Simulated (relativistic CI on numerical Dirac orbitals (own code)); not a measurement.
# Ions with 18 electrons, Db⁸⁷⁺ to Rg⁹³⁺: levels along an isoelectronic sequence, part 2 of 2

How do the lowest levels of 18-electron ions move as Z rises from 105 to 111? Each ion is run with the same configurations.

Calculated with an in-house relativistic CI code, version 4; Dirac-Coulomb-Breit CI, KLI orbitals optimised for each configuration.

## 5. Hs⁹⁰⁺ (Z = 108)

The run's settings:

```ini
atom Hs  Z=108  charge=90  electrons=18
nucleus A=269  rms_radius_fm=5.9666
hamiltonian dirac-coulomb  breit=on  qed=on  c_scale=1
orbitals kli  potential=per-configuration
slater_scale 1
correlation none
mixing on
configurations
  [Ne] 3s2 3p6
  [Ne] 3s2 3p5 3d
  [Ne] 3s 3p6 3d
  [Ne] 3s2 3p5 4s
  [Ne] 3p6 3d2
  [Ne] 3p5 3d3
  [Ne] 3p5 3d2 4s
end
```

Main fields:

```text
status: converged
levels [i, E_cm, J2, conf, term, w_term, jj, w_jj, g, tau_s]:
  - [0, 0, 0, "3s2 3p6", "1S", 1, "closed", 1, "-", "-"]
  - [1, 3159284.9, 0, "3s2 3p5 3d", "3P*", 1, "3p3/2^3 3d3/2", 1, "-", "-"]
  - [2, 3325230.1, 2, "3s2 3p5 3d", "3P*", 0.5866, "3p3/2^3 3d3/2", 0.9954, 1.076, 2.556e-11]
  - [3, 3334111.6, 6, "3s2 3p5 3d", "3F*", 0.5391, "3p3/2^3 3d3/2", 0.9999, 1.036, 0.1284]
  - [4, 3401010, 4, "3s2 3p5 3d", "3D*", 0.5342, "3p3/2^3 3d3/2", 0.9998, 1.038, 0.0001558]
  - [5, 6851964.3, 8, "3s2 3p5 3d", "3F*", 1, "3p3/2^3 3d5/2", 1, 1.22, 2.179e-09]
  - [6, 6934509.8, 4, "3s2 3p5 3d", "1D*", 0.4679, "3p3/2^3 3d5/2", 0.9997, 1.181, 2.017e-09]
  - [7, 7074663.9, 6, "3s2 3p5 3d", "3D*", 0.7077, "3p3/2^3 3d5/2", 0.9999, 1.208, 1.919e-09]
  - [8, 7458109.7, 2, "3s2 3p5 3d", "1P*", 0.5963, "3p3/2^3 3d5/2", 0.9944, 1.032, 1.42e-13]
  - [9, 22447293, 4, "3s2 3p5 3d", "3F*", 0.7429, "3p1/2 3p3/2^4 3d3/2", 0.9999, 0.7317, 7.917e-12]
  - [10, 22963803, 2, "3s2 3p5 3d", "3D*", 0.4842, "3p1/2 3p3/2^4 3d3/2", 0.999, 0.8071, 8.969e-15]
  - [11, 25748837, 2, "3s 3p6 3d", "3D", 1, "3s 3d3/2", 1, 0.4715, 5.257e-15]
  - [12, 25850800, 4, "3s 3p6 3d", "3D", 0.6392, "3s 3d3/2", 0.9983, 1.071, 5.218e-15]
  - [13, 26099030, 4, "3s2 3p5 3d", "3P*", 0.4719, "3p1/2 3p3/2^4 3d5/2", 0.9999, 1.261, 7.81e-12]
  - "... 26 more rows left out ..."
n_levels_all: 230
total_energy [Ha]: -31514.540834
configurations [conf, odd, states, E_av_cm, breit_Ha, qed_Ha, corr_Ha]:
  - ["3s2 3p6", 0, 1, 2231.97, 57.23, 48.8, "-"]
  - ["3s2 3p5 3d", 1, 60, 1.19429e+07, 56.58, 48.62, "-"]
  - ["3s 3p6 3d", 0, 20, 2.79897e+07, 56.66, 47.99, "-"]
  - ["3s2 3p5 4s", 1, 12, 4.97392e+07, 56.51, 48.94, "-"]
  - ["3p6 3d2", 0, 45, 5.61341e+07, 56.13, 47.17, "-"]
  - ["3p5 3d3", 1, 720, 6.80328e+07, 55.5, 46.99, "-"]
  - ["3p5 3d2 4s", 1, 540, 1.0573e+08, 55.39, 47.29, "-"]
```

Run time: 0.27 s. Hardware: 1 thread of Intel Xeon Platinum 8375C at 2.90GHz (Ice Lake), shared host.

## 6. Mt⁹¹⁺ (Z = 109)

Changes to the settings of step 5:

```diff
@@ -1,3 +1,3 @@
-atom Hs  Z=108  charge=90  electrons=18
-nucleus A=269  rms_radius_fm=5.9666
+atom Mt  Z=109  charge=91  electrons=18
+nucleus A=277  rms_radius_fm=6.0196
 hamiltonian dirac-coulomb  breit=on  qed=on  c_scale=1
```

Main fields:

```text
status: converged
levels [i, E_cm, J2, conf, term, w_term, jj, w_jj, g, tau_s]:
  - [0, 0, 0, "3s2 3p6", "1S", 1, "closed", 1, "-", "-"]
  - [1, 3199147.4, 0, "3s2 3p5 3d", "3P*", 1, "3p3/2^3 3d3/2", 1, "-", "-"]
  - [2, 3367006.8, 2, "3s2 3p5 3d", "3P*", 0.5852, "3p3/2^3 3d3/2", 0.9956, 1.074, 2.486e-11]
  - [3, 3375039.3, 6, "3s2 3p5 3d", "3F*", 0.5389, "3p3/2^3 3d3/2", 0.9999, 1.035, 0.1261]
  - [4, 3443122.2, 4, "3s2 3p5 3d", "3D*", 0.5342, "3p3/2^3 3d3/2", 0.9998, 1.037, 0.0001514]
  - [5, 7046665.2, 8, "3s2 3p5 3d", "3F*", 1, "3p3/2^3 3d5/2", 1, 1.22, 1.919e-09]
  - [6, 7130524.4, 4, "3s2 3p5 3d", "1D*", 0.4679, "3p3/2^3 3d5/2", 0.9998, 1.181, 1.781e-09]
  - [7, 7272150.9, 6, "3s2 3p5 3d", "3D*", 0.7078, "3p3/2^3 3d5/2", 0.9999, 1.208, 1.696e-09]
  - [8, 7659927, 2, "3s2 3p5 3d", "1P*", 0.5969, "3p3/2^3 3d5/2", 0.9947, 1.032, 1.338e-13]
  - [9, 23509338, 4, "3s2 3p5 3d", "3F*", 0.7431, "3p1/2 3p3/2^4 3d3/2", 0.9999, 0.7309, 6.772e-12]
  - [10, 24034244, 2, "3s2 3p5 3d", "3D*", 0.4849, "3p1/2 3p3/2^4 3d3/2", 0.9991, 0.8065, 8.06e-15]
  - [11, 26847221, 2, "3s 3p6 3d", "3D", 1, "3s 3d3/2", 1, 0.471, 4.716e-15]
  - [12, 26950770, 4, "3s 3p6 3d", "3D", 0.6382, "3s 3d3/2", 0.9984, 1.07, 4.682e-15]
  - [13, 27317638, 4, "3s2 3p5 3d", "3P*", 0.4723, "3p1/2 3p3/2^4 3d5/2", 0.9999, 1.26, 6.679e-12]
  - "... 26 more rows left out ..."
n_levels_all: 230
total_energy [Ha]: -32264.287813
configurations [conf, odd, states, E_av_cm, breit_Ha, qed_Ha, corr_Ha]:
  - ["3s2 3p6", 0, 1, 2215.78, 59.3, 50.53, "-"]
  - ["3s2 3p5 3d", 1, 60, 1.24184e+07, 58.62, 50.34, "-"]
  - ["3s 3p6 3d", 0, 20, 2.91823e+07, 58.69, 49.68, "-"]
  - ["3s2 3p5 4s", 1, 12, 5.07942e+07, 58.55, 50.66, "-"]
  - ["3p6 3d2", 0, 45, 5.85218e+07, 58.14, 48.84, "-"]
  - ["3p5 3d3", 1, 720, 7.08955e+07, 57.49, 48.64, "-"]
  - ["3p5 3d2 4s", 1, 540, 1.09176e+08, 57.38, 48.96, "-"]
```

Wall time 0.27 s (1 thread of Intel Xeon Platinum 8375C at 2.90GHz (Ice Lake), shared host).

## 7. Ds⁹²⁺ (Z = 110)

Changes to the settings of step 6:

```diff
@@ -1,3 +1,3 @@
-atom Mt  Z=109  charge=91  electrons=18
-nucleus A=277  rms_radius_fm=6.0196
+atom Ds  Z=110  charge=92  electrons=18
+nucleus A=282  rms_radius_fm=6.0522
 hamiltonian dirac-coulomb  breit=on  qed=on  c_scale=1
```

Main fields:

```text
status: converged
levels [i, E_cm, J2, conf, term, w_term, jj, w_jj, g, tau_s]:
  - [0, 0, 0, "3s2 3p6", "1S", 1, "closed", 1, "-", "-"]
  - [1, 3239170.1, 0, "3s2 3p5 3d", "3P*", 1, "3p3/2^3 3d3/2", 1, "-", "-"]
  - [2, 3408927.4, 2, "3s2 3p5 3d", "3P*", 0.5838, "3p3/2^3 3d3/2", 0.9958, 1.072, 2.419e-11]
  - [3, 3416102, 6, "3s2 3p5 3d", "3F*", 0.5387, "3p3/2^3 3d3/2", 0.9999, 1.035, 0.1239]
  - [4, 3485385.5, 4, "3s2 3p5 3d", "3D*", 0.5342, "3p3/2^3 3d3/2", 0.9998, 1.036, 0.0001472]
  - [5, 7246566.5, 8, "3s2 3p5 3d", "3F*", 1, "3p3/2^3 3d5/2", 1, 1.219, 1.692e-09]
  - [6, 7331752.8, 4, "3s2 3p5 3d", "1D*", 0.4679, "3p3/2^3 3d5/2", 0.9998, 1.18, 1.574e-09]
  - [7, 7474855.8, 6, "3s2 3p5 3d", "3D*", 0.7079, "3p3/2^3 3d5/2", 0.9999, 1.207, 1.501e-09]
  - [8, 7866980.7, 2, "3s2 3p5 3d", "1P*", 0.5974, "3p3/2^3 3d5/2", 0.995, 1.033, 1.261e-13]
  - [9, 24625068, 4, "3s2 3p5 3d", "3F*", 0.7432, "3p1/2 3p3/2^4 3d3/2", 0.9999, 0.73, 5.793e-12]
  - [10, 25158523, 2, "3s2 3p5 3d", "3D*", 0.4855, "3p1/2 3p3/2^4 3d3/2", 0.9992, 0.8059, 7.239e-15]
  - [11, 27997644, 2, "3s 3p6 3d", "3D", 1, "3s 3d3/2", 1, 0.4704, 4.231e-15]
  - [12, 28102793, 4, "3s 3p6 3d", "3D", 0.6373, "3s 3d3/2", 0.9985, 1.069, 4.201e-15]
  - [13, 28595083, 4, "3s2 3p5 3d", "3P*", 0.4726, "3p1/2 3p3/2^4 3d5/2", 0.9999, 1.26, 5.713e-12]
  - "... 26 more rows left out ..."
n_levels_all: 230
total_energy [Ha]: -33030.176316
configurations [conf, odd, states, E_av_cm, breit_Ha, qed_Ha, corr_Ha]:
  - ["3s2 3p6", 0, 1, 2199.4, 61.44, 52.29, "-"]
  - ["3s2 3p5 3d", 1, 60, 1.29149e+07, 60.73, 52.09, "-"]
  - ["3s 3p6 3d", 0, 20, 3.04299e+07, 60.8, 51.41, "-"]
  - ["3s2 3p5 4s", 1, 12, 5.18604e+07, 60.67, 52.42, "-"]
  - ["3p6 3d2", 0, 45, 6.10197e+07, 60.21, 50.54, "-"]
  - ["3p5 3d3", 1, 720, 7.38897e+07, 59.54, 50.33, "-"]
  - ["3p5 3d2 4s", 1, 540, 1.12745e+08, 59.43, 50.66, "-"]
```

It took 0.28 s on 1 thread of Intel Xeon Platinum 8375C at 2.90GHz (Ice Lake), shared host.

## 8. Rg⁹³⁺ (Z = 111)

Changes to the settings of step 7:

```diff
@@ -1,2 +1,2 @@
-atom Ds  Z=110  charge=92  electrons=18
+atom Rg  Z=111  charge=93  electrons=18
 nucleus A=282  rms_radius_fm=6.0522
```

Main fields:

```text
status: converged
levels [i, E_cm, J2, conf, term, w_term, jj, w_jj, g, tau_s]:
  - [0, 0, 0, "3s2 3p6", "1S", 1, "closed", 1, "-", "-"]
  - [1, 3279342.7, 0, "3s2 3p5 3d", "3P*", 1, "3p3/2^3 3d3/2", 1, "-", "-"]
  - [2, 3450981.6, 2, "3s2 3p5 3d", "3P*", 0.5824, "3p3/2^3 3d3/2", 0.9961, 1.07, 2.355e-11]
  - [3, 3457288.8, 6, "3s2 3p5 3d", "3F*", 0.5385, "3p3/2^3 3d3/2", 0.9999, 1.034, 0.1218]
  - [4, 3527789.1, 4, "3s2 3p5 3d", "3D*", 0.5343, "3p3/2^3 3d3/2", 0.9998, 1.036, 0.0001429]
  - [5, 7451766.8, 8, "3s2 3p5 3d", "3F*", 1, "3p3/2^3 3d5/2", 1, 1.219, 1.494e-09]
  - [6, 7538293.7, 4, "3s2 3p5 3d", "1D*", 0.468, "3p3/2^3 3d5/2", 0.9998, 1.18, 1.393e-09]
  - [7, 7682877.3, 6, "3s2 3p5 3d", "3D*", 0.708, "3p3/2^3 3d5/2", 0.9999, 1.207, 1.329e-09]
  - [8, 8079370.2, 2, "3s2 3p5 3d", "1P*", 0.598, "3p3/2^3 3d5/2", 0.9953, 1.033, 1.189e-13]
  - [9, 25798109, 4, "3s2 3p5 3d", "3F*", 0.7434, "3p1/2 3p3/2^4 3d3/2", 1, 0.7291, 4.956e-12]
  - [10, 26340269, 2, "3s2 3p5 3d", "3D*", 0.4861, "3p1/2 3p3/2^4 3d3/2", 0.9992, 0.8053, 6.497e-15]
  - [11, 29204841, 2, "3s 3p6 3d", "3D", 1, "3s 3d3/2", 1, 0.4699, 3.795e-15]
  - [12, 29311606, 4, "3s 3p6 3d", "3D", 0.6364, "3s 3d3/2", 0.9986, 1.068, 3.768e-15]
  - [13, 29935108, 4, "3s2 3p5 3d", "3P*", 0.4729, "3p1/2 3p3/2^4 3d5/2", 0.9999, 1.26, 4.888e-12]
  - "... 26 more rows left out ..."
n_levels_all: 230
total_energy [Ha]: -33813.208439
configurations [conf, odd, states, E_av_cm, breit_Ha, qed_Ha, corr_Ha]:
  - ["3s2 3p6", 0, 1, 2182.75, 63.66, 54.09, "-"]
  - ["3s2 3p5 3d", 1, 60, 1.34338e+07, 62.92, 53.88, "-"]
  - ["3s 3p6 3d", 0, 20, 3.17375e+07, 62.99, 53.18, "-"]
  - ["3s2 3p5 4s", 1, 12, 5.29373e+07, 62.86, 54.22, "-"]
  - ["3p6 3d2", 0, 45, 6.36376e+07, 62.37, 52.27, "-"]
  - ["3p5 3d3", 1, 720, 7.70262e+07, 61.67, 52.06, "-"]
  - ["3p5 3d2 4s", 1, 540, 1.16445e+08, 61.56, 52.4, "-"]
```

It took 0.29 s on 1 thread of Intel Xeon Platinum 8375C at 2.90GHz (Ice Lake), shared host.

## 9. Along the sequence

```
  ion  lowest level  LS (%)  jj (%)  excitation 1 (eV)  excitation 2 (eV)  excitation 3 (eV)
Db⁸⁷⁺       3p6 1S0     100     100             377.01             396.86             398.27
Sg⁸⁸⁺       3p6 1S0     100     100             381.88             401.98             403.28
Bh⁸⁹⁺       3p6 1S0     100     100             386.78             407.12             408.32
Hs⁹⁰⁺       3p6 1S0     100     100             391.70             412.28             413.38
Mt⁹¹⁺       3p6 1S0     100     100             396.64             417.46             418.45
Ds⁹²⁺       3p6 1S0     100     100             401.61             422.65             423.54
Rg⁹³⁺       3p6 1S0     100     100             406.59             427.87             428.65
```

Levels followed by label (eV):

```
  Z  3p6 1S0  3p5 3d 3P°0  3p5 3d [3p3/2^3 3d3/2] J=1°  3p5 3d 3F°4  3p5 3d [3p3/2^3 3d5/2] J=3°  3p5 3d [3p3/2^3 3d5/2] J=1°
105     0.00       377.01                       396.86       780.86                       807.45                       853.39
106     0.00       381.88                       401.98       803.15                       830.07                       876.55
107     0.00       386.78                       407.12       826.03                       853.30                       900.31
108     0.00       391.70                       412.28       849.54                       877.15                       924.69
109     0.00       396.64                       417.46       873.68                       901.63                       949.71
110     0.00       401.61                       422.65       898.46                       926.76                       975.38
111     0.00       406.59                       427.87       923.90                       952.56                      1001.71
```

## 10. Results

What follows sums up all 2 parts.

| quantity | value |
| --- | --- |
| lowest level, first ion | 3p6 1S0 |
| lowest level, last ion | 3p6 1S0 |
| changes of the lowest level | none |
| mean jj purity of the low levels | 100 % |

**Reading.** The lowest level stays 3p6 1S0 throughout. Only the listed configurations are in the model.
